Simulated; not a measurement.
# B4C: from a guess to a relaxed structure, part 2 of 2

The task: take a trial cell of B4C to zero force and stress.

DFT PBE, scalar-relativistic, plane waves, PAW. Earlier steps stand in the parts before.

## 5. Spin check on a coarse mesh

File input.yaml:

```yaml
crystal:
  lattice:
    - [3.2792610517, 0.0, 0.0]
    - [0.0, 3.2792610517, 0.0]
    - [0.0, 0.0, 3.2792610517]
  atoms:
    - { symbol: B, position: [0.5, 0.0, 0.0] }
    - { symbol: B, position: [0.0, 0.5, 0.0] }
    - { symbol: B, position: [0.0, 0.0, 0.5] }
    - { symbol: B, position: [0.5, 0.5, 0.5] }
    - { symbol: C, position: [0.0, 0.0, 0.0], spin: 1.0 }
basis:
  ecutwfc: 420
kpoints:
  mp_grid: { grid: [6, 6, 6] }
hamiltonian:
  xc: pbe
scf:
  occupations: { method: gaussian, width: 0.1 }
  lower_state_search: "off"
output:
  forces: true
  stress: true
  eigenvalues: true
  populations: true
magnetization:
  spin_polarized: true
```

Run with:

```console
$ dft run input.yaml --threads 1 --pin off --max-ram 2560MiB --backend cpu --events-out ev --progress --plain --runs-dir out
```

Log (excerpt; [...] marks lines left out):

```text
[...]
SCF converged after 17 iterations
Magnetization: 0.0000 μB (8.0000 up, 8.0000 down)
Absolute magnetization: 0.0000 μB (∫|ρ↑−ρ↓|, with the PAW one-centre terms)
Spin contamination: 0.0000 ħ² per cell (⟨S²⟩ above its minimum at these occupations)
Per-site moments (μB) at R_I (Å): [(9.453861079895527e-7, 0.676347591913125), (9.453861080030121e-7, 0.676347591913125), (9.453861079983261e-7, 0.676347591913125), (-2.4866616148327683e-7, 0.9564999373619248), (1.8276051392431892e-7, 0.676347591913125)]
Free energy (F): -864.377849 eV
[...]
E sigma→0 (E₀):  -864.369133 eV
Entropy (-TS):   -0.017433 eV (-3.487 meV/atom)
Fermi energy:    11.243972 eV
[...]
--- Forces (eV/Å), atoms counted from 1 ---
  atom   1  B     -0.00000000    -0.00000000     0.00000000
  atom   2  B      0.00000000     0.00000000     0.00000000
  atom   3  B      0.00000000     0.00000000     0.00000000
  atom   4  B      0.00000000    -0.00000000    -0.00000000
  atom   5  C     -0.00000000    -0.00000000     0.00000000
[...]
--- Stress (GPa, compression-positive) ---
       -0.311152       0.000000       0.000000
        0.000000      -0.311152       0.000000
        0.000000       0.000000      -0.311152
  P = ⅓ Tr σ = -0.3112 GPa (-3.112 kbar)
--- Band table (eV; the first three rows and the last of 40) ---
  k-point 0 ↑: bands = ["-7.4616", "1.7908", "1.7908", "1.7908", "4.8830", "8.8823", "8.8823", "11.6606", "11.6606", "11.6606", "15.0617", "15.0617", "15.0617", "19.8392"]
[...]
--- Löwdin populations: 5 sites ---
  site symbol       q [e]    m [muB]
     0      B      2.7618     0.0000
     1      B      2.7618     0.0000
     2      B      2.7618     0.0000
     3      B      3.2514    -0.0000
     4      C      4.3614     0.0000
  spilling = 0.006362 (of n_electrons = 16.000000)
```

Run time: 1.2 s. Hardware: 1 thread of AMD EPYC 9R45 (Zen 5), shared host; peak memory 0.31 GiB.

Per atom:

```tsv
atom	Löwdin electrons
B1	2.76
B2	2.76
B3	2.76
B4	3.25
C5	4.36
```

The same cell is solved with trial moments on C. The largest site moment that stays is 0.00 μB and the cell's total 0.00 μB. The workflow keeps spin only above 0.25 μB on a site, so the next run goes without spin.

## 6. Relaxation on the finer mesh

The end of the coarse run is made exact in the group found at a tolerance of 0.06 Å and reduced to its primitive cell.

File input.yaml:

```yaml
crystal:
  lattice:
    - [3.2792610517, 0.0, 0.0]
    - [0.0, 3.2792610517, 0.0]
    - [0.0, 0.0, 3.2792610517]
  atoms:
    - { symbol: B, position: [0.5, 0.0, 0.0] }
    - { symbol: B, position: [0.0, 0.5, 0.0] }
    - { symbol: B, position: [0.0, 0.0, 0.5] }
    - { symbol: B, position: [0.5, 0.5, 0.5] }
    - { symbol: C, position: [0.0, 0.0, 0.0] }
basis:
  ecutwfc: 420
kpoints:
  mp_grid: { grid: [12, 12, 12] }
hamiltonian:
  xc: pbe
scf:
  occupations: { method: gaussian, width: 0.1 }
output:
  forces: true
  stress: true
  eigenvalues: true
relax:
  adjacent_minimum: "off"
  f_tol: 0.01
  max_steps: 80
  cell: { stress_tol: 0.05 }
```

Run with:

```console
$ dft run input.yaml --threads 1 --pin off --max-ram 2560MiB --backend cpu --events-out ev --progress --plain --runs-dir out
```

Log (excerpt; [...] marks lines left out):

```text
Warning: RAYON_NUM_THREADS=1 ignored (pool sized by the plan → 1); use --threads N
[...]
[... 4 set-up lines as earlier in the session ...]
[...]
Crystal: 5 atoms, lattice volume = 35.264 Å³
Basis set: ecut = 420 eV, 739 PW (Γ), exchange–correlation on 48×48×48 points (8 copies of the dense FFT grid, shifted against one another)
Bands: 13, of which v1, the nominal top of the filled ones, is band 8 counted from 1 (7 counted from 0)
[... 1 set-up line as earlier in the session ...]
Space group: Pm-3m (ITA 221), of the structure as read, at distance tolerance 3.3e-5 Å
k-points: 84 of 1728
[...]
SCF iter   1: F=—  HF=-864.453881 eV  |F-HF|=—  |Δ(HF+E_count)|=         —  Δρ=9.69e-3  dr2=4.06e-2  ethr=1.77e-3  ⟨swp⟩=4.8  Hψ=5568  notcnv=0
[...]
       -0.000000       0.000000       0.002508
  P = ⅓ Tr σ = 0.0025 GPa (0.025 kbar)
--- Band table (eV; the first three rows and the last of 84) ---
  k-point 0: bands = ["-7.4752", "1.7742", "1.7742", "1.7742", "4.8531", "8.8760", "8.8760", "11.6383", "11.6383", "11.6383", "15.0585", "15.0585", "15.0585"]
[...]
--- Relaxed structure (3 steps of the walk, 3 accepted, 1 SCFs on fresh bases) ---
  F+E_penalty+E_count = -864.44552297 eV   max|allowed force component| = 9.006e-31 eV/Å   (the final SCF, on the basis selected at the relaxed cell)
  cell:  # Å, volume = 35.2931 Å³
    - [3.280172667516577, -1.2037062152420224e-35, 0.0]
    - [-4.012354050806741e-36, 3.280172667516577, 0.0]
    - [0.0, 0.0, 3.280172667516577]
  atoms:
    - { symbol: B, position: [0.5, 1.5294429095296935e-38, 9.559018175240492e-40] }
    - { symbol: B, position: [-3.823607273295536e-38, 0.5, 9.559018186368652e-40] }
    - { symbol: B, position: [-3.8236072732120835e-38, 3.9191974550090007e-38, 0.5] }
    - { symbol: B, position: [0.5, 0.5, 0.5] }
    - { symbol: C, position: [-1.112816178191758e-48, -3.823607275771561e-39, 1.5294429094294993e-38] }
```

It took 3.8 s on 1 thread of AMD EPYC 9R45 (Zen 5), shared host; peak memory 0.37 GiB.

Relaxation path:

```csv
step,E - E(step 1) (eV/cell),largest force component (eV/Å),pressure (GPa),volume (Å³)
1,0.0000,0.0000,0.15,35.26
2,0.0000,0.0000,0.08,35.28
3,0.0001,0.0000,0.00,35.29
4,-0.0001,0.0000,0.00,35.29
```

Step 1 is the start. Step 4 repeats the geometry before it on a plane-wave basis chosen anew for that cell, so its energy need not be comparable with the rows above.

|  | before | after | change |
| --- | --- | --- | --- |
| a (Å) | 3.279 | 3.280 | 0.0 % |
| b (Å) | 3.279 | 3.280 | 0.0 % |
| c (Å) | 3.279 | 3.280 | 0.0 % |
| volume (Å³/atom) | 7.05 | 7.06 | +0.1 % |
| shortest distance (Å) | 1.640 | 1.640 | 0.0 % |
| space group (0.01 Å) | Pm-3m | Pm-3m | same |

Forces and stress were held to the start's 48 operations: a distortion of lower symmetry was not tested.

## 7. Summary of results

The summary covers parts 1 to 2. Changes of volume or cell count from the first structure of part 1.

| quantity | value |
| --- | --- |
| symmetry at the end (tolerance 0.05 Å) | space group Pm-3m (No. 221) |
| conventional cell | a = 3.280 Å, b = 3.280 Å, c = 3.280 Å, α = 90.00°, β = 90.00°, γ = 90.00° |
| volume | 7.06 Å³/atom |
| energy over the elements | +2.03 eV/atom |
| gap on the mesh | none (metal) |

In words: The space group Pm-3m (No. 221) is kept, and the volume per atom shrinks by 17.5 % from the first guess. The formation energy is positive, so the separate elements lie lower. No finished test with a distortion of lower symmetry is shown, so the end may be a saddle point. Other magnetic orders were not searched.
